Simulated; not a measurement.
# C3H8AlF2N: one molecule under many settings

Aim: run C3H8AlF2N under a spread of inputs, and see what each costs and gives.

Method: the settings change from run to run; program: unnamed code, Gaussian basis.

### Step 1. The geometry

The structure was relaxed beforehand with PBE0-D4 in a triple-zeta def2 set.

15 atoms, charge 0, spin multiplicity 1.

Atoms are counted from 1 here; the program's logs count them from 0.

Bond lengths: C1–C2 1.522 Å, C1–H8 1.095 Å, C1–H9 1.093 Å, C1–H10 1.092 Å, C2–C3 1.522 Å, C2–N4 1.457 Å, C2–H11 1.096 Å, C3–H12 1.093 Å, C3–H13 1.092 Å, C3–H14 1.095 Å, N4–Al5 1.747 Å, N4–H15 1.011 Å, Al5–F6 1.642 Å, Al5–F7 1.641 Å. Angles: C2–C1–H8 110.4°, C2–C1–H9 111.2°, C2–C1–H10 110.9°, H8–C1–H9 107.8°, H8–C1–H10 108.0°, H9–C1–H10 108.5°, C1–C2–C3 111.2°, C1–C2–N4 111.2°, C1–C2–H11 108.1°, C3–C2–N4 111.2°, C3–C2–H11 108.1°, N4–C2–H11 107.0°, C2–C3–H12 111.2°, C2–C3–H13 110.9°, C2–C3–H14 110.4°, H12–C3–H13 108.5°, H12–C3–H14 107.8°, H13–C3–H14 108.0° and more.

### Step 2. B2PLYP/cc-pVTZ-DK

Options: finite nuclei, high accuracy.

Input file in.yaml:

```yaml
crystal:
  periodic: [false, false, false]
  atoms:
    - {symbol: C, position_ang: [-0.587930, -0.351036, 1.561321]}
    - {symbol: C, position_ang: [0.263125, -0.098523, 0.325558]}
    - {symbol: C, position_ang: [1.051586, -1.340334, -0.063431]}
    - {symbol: N, position_ang: [-0.550568, 0.377451, -0.785895]}
    - {symbol: Al, position_ang: [-0.452380, 1.912016, -1.614294]}
    - {symbol: F, position_ang: [0.663399, 3.027513, -1.160194]}
    - {symbol: F, position_ang: [-1.463489, 2.272013, -2.855759]}
    - {symbol: H, position_ang: [-1.326970, -1.133806, 1.361637]}
    - {symbol: H, position_ang: [0.025473, -0.678627, 2.404390]}
    - {symbol: H, position_ang: [-1.125114, 0.552929, 1.854522]}
    - {symbol: H, position_ang: [0.978207, 0.697901, 0.562248]}
    - {symbol: H, position_ang: [1.685614, -1.680545, 0.759115]}
    - {symbol: H, position_ang: [1.685113, -1.142768, -0.930203]}
    - {symbol: H, position_ang: [0.371213, -2.158495, -0.321341]}
    - {symbol: H, position_ang: [-1.239078, -0.306389, -1.068475]}
basis:
  gaussian: {orbitals: cc-pVTZ-DK, nuclear_model: gaussian}
hamiltonian: {xc: {name: B2PLYP}}
accuracy: high
```

Run with:

```
$ dft run in.yaml --threads 4 --pin off --events-out ev --progress --plain --max-ram 11315MiB
```

Log:

```text
Functional definition: B2PLYP
  name "B2PLYP"
  cite "Grimme, J. Chem. Phys. 124, 034108 (2006) doi:10.1063/1.2148954"
  cite "Becke, Phys. Rev. A 38, 3098 (1988) doi:10.1103/PhysRevA.38.3098"
  cite "Lee, Yang & Parr, Phys. Rev. B 37, 785 (1988) doi:10.1103/PhysRevB.37.785"
  parameter a = 0.53
  parameter c = 0.27
  exchange = (1 - a)*b88_x + a*exact_x
  correlation = (1 - c)*lyp_c + c*(mp2_os + mp2_ss)
5874 factors; integrals over basis functions are off by at most 2.2e-8 eV
mean field evaluation 1: about -16758.1391 eV, gradient 7.5e1 eV
mean field evaluation 2: about -16758.2788 eV, gradient 7.5e1 eV
mean field evaluation 4: about -16768.6302 eV, gradient 6.7e0 eV
mean field evaluation 8: about -16768.7339 eV, gradient 6.4e-1 eV
mean field evaluation 16: about -16768.7346 eV, gradient 1.9e-4 eV
mean field -16768.73456143 eV, -616.2396288762 hartree, gradient 2.7e-8 eV, S^2 0.000000; 0 other end points of the search recorded, 0 dependent functions left out
11 core orbitals not correlated: weight in the atoms' cores, before any rotation towards them, 1.000 or more for the frozen orbitals, at most 0.000 for the correlated occupied ones
reference -16768.73459485 eV, -616.2396301041 hartree; 21, 21 occupied and 294, 294 virtual orbitals, 5874 factors
second order -42.93592906 eV of doubles, -0.00000000 eV of singles
Total energy: -16780.32729569 eV, -616.6656540024 hartree
Relativity: scalar
```

Run time: 46 s. Hardware: 4 threads of Arm Neoverse V1, shared host; peak memory 3.5 GiB.

### Step 3. PBEsol/def2-SVP

This run has finite nuclei, high accuracy.

Changes to in.yaml since step 2:

```diff
@@ -19,4 +19,5 @@
 basis:
-  gaussian: {orbitals: cc-pVTZ-DK, nuclear_model: gaussian}
-hamiltonian: {xc: {name: B2PLYP}}
+  gaussian: {orbitals: def2-SVP, nuclear_model: gaussian}
+hamiltonian: {xc: {name: PBEsol}}
 accuracy: high
+output: {forces: true}
```

Launched as before.

Log, shortened:

```text
Functional definition: PBEsol
  name "PBEsol"
  cite "Perdew et al., Phys. Rev. Lett. 100, 136406 (2008) doi:10.1103/PhysRevLett.100.136406"
  cite "Perdew, Burke & Ernzerhof, Phys. Rev. Lett. 77, 3865 (1996) doi:10.1103/PhysRevLett.77.3865"
  parent pbesol
[...]
3403 factors; integrals over basis functions are off by at most 7.7e-9 eV
[...]
mean field -16693.25013220 eV, -613.4656272669 hartree, gradient 2.1e-8 eV, S^2 0.000000; 0 other end points of the search recorded, 0 dependent functions left out
[...]
reference -16693.25013703 eV, -613.4656274447 hartree; 32, 32 occupied and 110, 110 virtual orbitals, 3403 factors
Total energy: -16693.25013703 eV, -613.4656274447 hartree
Atom 0 at    -0.587930    -0.351036     1.561321 Å, force     0.298080     0.103368    -0.351905 eV/Å
Atom 1 at     0.263125    -0.098523     0.325558 Å, force    -0.374773    -0.313841    -0.188102 eV/Å
[...]
Atom 5 at     0.663399     3.027513    -1.160194 Å, force     0.503999     0.485492     0.216505 eV/Å
Atom 6 at    -1.463489     2.272013    -2.855759 Å, force    -0.452080     0.145131    -0.544850 eV/Å
Atom 7 at    -1.326970    -1.133806     1.361637 Å, force    -0.420613    -0.446903    -0.104978 eV/Å
Atom 8 at     0.025473    -0.678627     2.404390 Å, force     0.327252    -0.193370     0.497180 eV/Å
Atom 9 at    -1.125114     0.552929     1.854522 Å, force    -0.318881     0.518877     0.161781 eV/Å
Atom 10 at     0.978207     0.697901     0.562248 Å, force     0.416294     0.476036     0.130611 eV/Å
Atom 11 at     1.685614    -1.680545     0.759115 Å, force     0.368886    -0.218768     0.456054 eV/Å
Atom 12 at     1.685113    -1.142768    -0.930203 Å, force     0.356535     0.111567    -0.507375 eV/Å
Atom 13 at     0.371213    -2.158495    -0.321341 Å, force    -0.380705    -0.470846    -0.144385 eV/Å
Atom 14 at    -1.239078    -0.306389    -1.068475 Å, force    -0.527475    -0.518808    -0.218702 eV/Å
Dipole moment:    -0.029693    -0.471617     0.255578 e Å
```

Wall time 7.5 s (4 threads of Arm Neoverse V1, shared host).

Largest force 0.772 eV/Å, dipole 2.58 D.

### Step 4. r2SCAN50/cc-pVTZ

Changes to in.yaml since step 3:

```diff
@@ -19,5 +19,4 @@
 basis:
-  gaussian: {orbitals: def2-SVP, nuclear_model: gaussian}
-hamiltonian: {xc: {name: PBEsol}}
-accuracy: high
+  gaussian: {orbitals: cc-pVTZ}
+hamiltonian: {xc: {name: r2SCAN50}}
 output: {forces: true}
```

The command is unchanged.

Log, shortened:

```text
Functional definition: r2SCAN50
  name "r2SCAN50"
  cite "Bursch, Neugebauer, Ehlert & Grimme, J. Chem. Phys. 156, 134105 (2022) doi:10.1063/5.0086040"
  cite "Furness, Kaplan, Ning, Perdew & Sun, J. Phys. Chem. Lett. 11, 8208 (2020) doi:10.1021/acs.jpclett.0c02405"
  cite "Furness, Kaplan, Ning, Perdew & Sun, J. Phys. Chem. Lett. 11, 9248 (2020) doi:10.1021/acs.jpclett.0c03077"
  parent r2scan
[...]
1927 factors; their error is unknown
[...]
mean field -16763.55201879 eV, -616.0491739469 hartree, gradient 1.3e-5 eV, S^2 0.000000; 0 other end points of the search recorded, 0 dependent functions left out
[...]
reference -16763.55202955 eV, -616.0491743424 hartree; 32, 32 occupied and 294, 294 virtual orbitals, 1927 factors
Total energy: -16763.55202955 eV, -616.0491743424 hartree
Atom 0 at    -0.587930    -0.351036     1.561321 Å, force    -0.033821    -0.026073     0.035616 eV/Å
[...]
Atom 5 at     0.663399     3.027513    -1.160194 Å, force    -0.194984    -0.176022    -0.090372 eV/Å
Atom 6 at    -1.463489     2.272013    -2.855759 Å, force     0.185332    -0.041669     0.213578 eV/Å
Atom 7 at    -1.326970    -1.133806     1.361637 Å, force     0.224490     0.233240     0.045880 eV/Å
Atom 8 at     0.025473    -0.678627     2.404390 Å, force    -0.176528     0.098602    -0.262284 eV/Å
Atom 9 at    -1.125114     0.552929     1.854522 Å, force     0.167246    -0.272633    -0.097528 eV/Å
Atom 10 at     0.978207     0.697901     0.562248 Å, force    -0.222494    -0.245672    -0.074745 eV/Å
Atom 11 at     1.685614    -1.680545     0.759115 Å, force    -0.196610     0.110533    -0.242149 eV/Å
Atom 12 at     1.685113    -1.142768    -0.930203 Å, force    -0.198112    -0.052012     0.264508 eV/Å
Atom 13 at     0.371213    -2.158495    -0.321341 Å, force     0.191738     0.253163     0.078421 eV/Å
Atom 14 at    -1.239078    -0.306389    -1.068475 Å, force     0.325857     0.309512     0.142893 eV/Å
Dipole moment:    -0.015859    -0.473974     0.271098 e Å
```

It took 13 s on 4 threads of Arm Neoverse V1, shared host; peak memory 1.3 GiB.

Largest force 0.472 eV/Å, dipole 2.62 D.

### Step 5. wB97X-V/6-31G

This run has high accuracy.

Changes to in.yaml since step 4:

```diff
@@ -19,4 +19,5 @@
 basis:
-  gaussian: {orbitals: cc-pVTZ}
-hamiltonian: {xc: {name: r2SCAN50}}
+  gaussian: {orbitals: 6-31G}
+hamiltonian: {xc: {name: wB97X-V}}
+accuracy: high
 output: {forces: true}
```

Same command.

Log, shortened:

```text
Functional definition: wB97X-V
  name "wB97X-V"
  cite "Mardirossian & Head-Gordon, Phys. Chem. Chem. Phys. 16, 9904 (2014) doi:10.1039/C3CP54374A"
  cite "Becke, J. Chem. Phys. 107, 8554 (1997) doi:10.1063/1.475007"
  cite "Vydrov & Van Voorhis, J. Chem. Phys. 133, 244103 (2010) doi:10.1063/1.3521275"
[...]
      + integral(e_c_pw_opposite_spin*poly(b97_u_opposite, cos0, cos1)) + vv10(b, c)
2163 factors; integrals over basis functions are off by at most 4.8e-9 eV
488 factors; integrals over basis functions are off by at most 2.0e-9 eV
[...]
mean field -16759.32705778 eV, -615.8939094935 hartree, gradient 8.7e-8 eV, S^2 0.000000; 0 other end points of the search recorded, 0 dependent functions left out
[...]
reference -16759.32705755 eV, -615.8939094850 hartree; 32, 32 occupied and 51, 51 virtual orbitals, 2163 factors
Total energy: -16759.32705755 eV, -615.8939094850 hartree
[...]
Atom 5 at     0.663399     3.027513    -1.160194 Å, force     1.222746     1.243990     0.485006 eV/Å
Atom 6 at    -1.463489     2.272013    -2.855759 Å, force    -1.104257     0.446475    -1.387467 eV/Å
Atom 7 at    -1.326970    -1.133806     1.361637 Å, force    -0.105460    -0.107641    -0.036297 eV/Å
Atom 8 at     0.025473    -0.678627     2.404390 Å, force     0.087269    -0.039534     0.111804 eV/Å
Atom 9 at    -1.125114     0.552929     1.854522 Å, force    -0.073270     0.134154     0.026416 eV/Å
Atom 10 at     0.978207     0.697901     0.562248 Å, force     0.115425     0.121928     0.042328 eV/Å
Atom 11 at     1.685614    -1.680545     0.759115 Å, force     0.087217    -0.039687     0.112138 eV/Å
Atom 12 at     1.685113    -1.142768    -0.930203 Å, force     0.080382     0.041621    -0.125681 eV/Å
Atom 13 at     0.371213    -2.158495    -0.321341 Å, force    -0.101707    -0.109866    -0.039927 eV/Å
Atom 14 at    -1.239078    -0.306389    -1.068475 Å, force    -0.159725    -0.149290    -0.070953 eV/Å
Dipole moment:    -0.026010    -0.572011     0.320226 e Å
```

It took 52 s on 4 threads of Arm Neoverse V1, shared host.

Largest force 1.829 eV/Å, dipole 3.15 D.

### Step 6. B2PLYP/def2-SVP

Set apart from the defaults: unrestricted orbitals.

Changes to in.yaml since step 5:

```diff
@@ -19,5 +19,5 @@
 basis:
-  gaussian: {orbitals: 6-31G}
-hamiltonian: {xc: {name: wB97X-V}}
-accuracy: high
+  gaussian: {orbitals: def2-SVP}
+magnetization: {spin_polarized: true, initial_magnetization: 0}
+hamiltonian: {xc: {name: B2PLYP}}
 output: {forces: true}
```

The command is unchanged.

Log, shortened:

```text
Functional definition: B2PLYP
  name "B2PLYP"
  cite "Grimme, J. Chem. Phys. 124, 034108 (2006) doi:10.1063/1.2148954"
  cite "Becke, Phys. Rev. A 38, 3098 (1988) doi:10.1103/PhysRevA.38.3098"
  cite "Lee, Yang & Parr, Phys. Rev. B 37, 785 (1988) doi:10.1103/PhysRevB.37.785"
[...]
1409 factors; integrals over basis functions are off by at most 1.4e-3 eV
[...]
mean field -16735.89582572 eV, -615.0328275975 hartree, gradient 2.6e-6 eV, S^2 0.000000; 0 other end points of the search recorded, 0 dependent functions left out
11 core orbitals not correlated: weight in the atoms' cores, before any rotation towards them, 1.000 or more for the frozen orbitals, at most 0.000 for the correlated occupied ones
reference -16735.89600776 eV, -615.0328342873 hartree; 21, 21 occupied and 110, 110 virtual orbitals, 1409 factors
second order -33.91079849 eV of doubles, -0.00000000 eV of singles
[...]
Atom 5 at     0.663399     3.027513    -1.160194 Å, force     0.369200     0.363526     0.154082 eV/Å
Atom 6 at    -1.463489     2.272013    -2.855759 Å, force    -0.330433     0.115550    -0.403737 eV/Å
Atom 7 at    -1.326970    -1.133806     1.361637 Å, force    -0.170274    -0.172062    -0.042599 eV/Å
Atom 8 at     0.025473    -0.678627     2.404390 Å, force     0.129024    -0.074682     0.212200 eV/Å
Atom 9 at    -1.125114     0.552929     1.854522 Å, force    -0.129796     0.212758     0.060876 eV/Å
Atom 10 at     0.978207     0.697901     0.562248 Å, force     0.153875     0.166206     0.054382 eV/Å
Atom 11 at     1.685614    -1.680545     0.759115 Å, force     0.160097    -0.093661     0.181625 eV/Å
Atom 12 at     1.685113    -1.142768    -0.930203 Å, force     0.141632     0.049230    -0.208015 eV/Å
Atom 13 at     0.371213    -2.158495    -0.321341 Å, force    -0.149703    -0.184293    -0.062853 eV/Å
Atom 14 at    -1.239078    -0.306389    -1.068475 Å, force    -0.212435    -0.212106    -0.085635 eV/Å
Dipole moment:    -0.031659    -0.470836     0.253181 e Å
```

It took 15 s on 4 threads of Arm Neoverse V1, shared host; peak memory 0.92 GiB.

Largest force 0.541 eV/Å, dipole 2.57 D, ⟨S²⟩ 0.000.

(Part 1 of 2 ends here.)
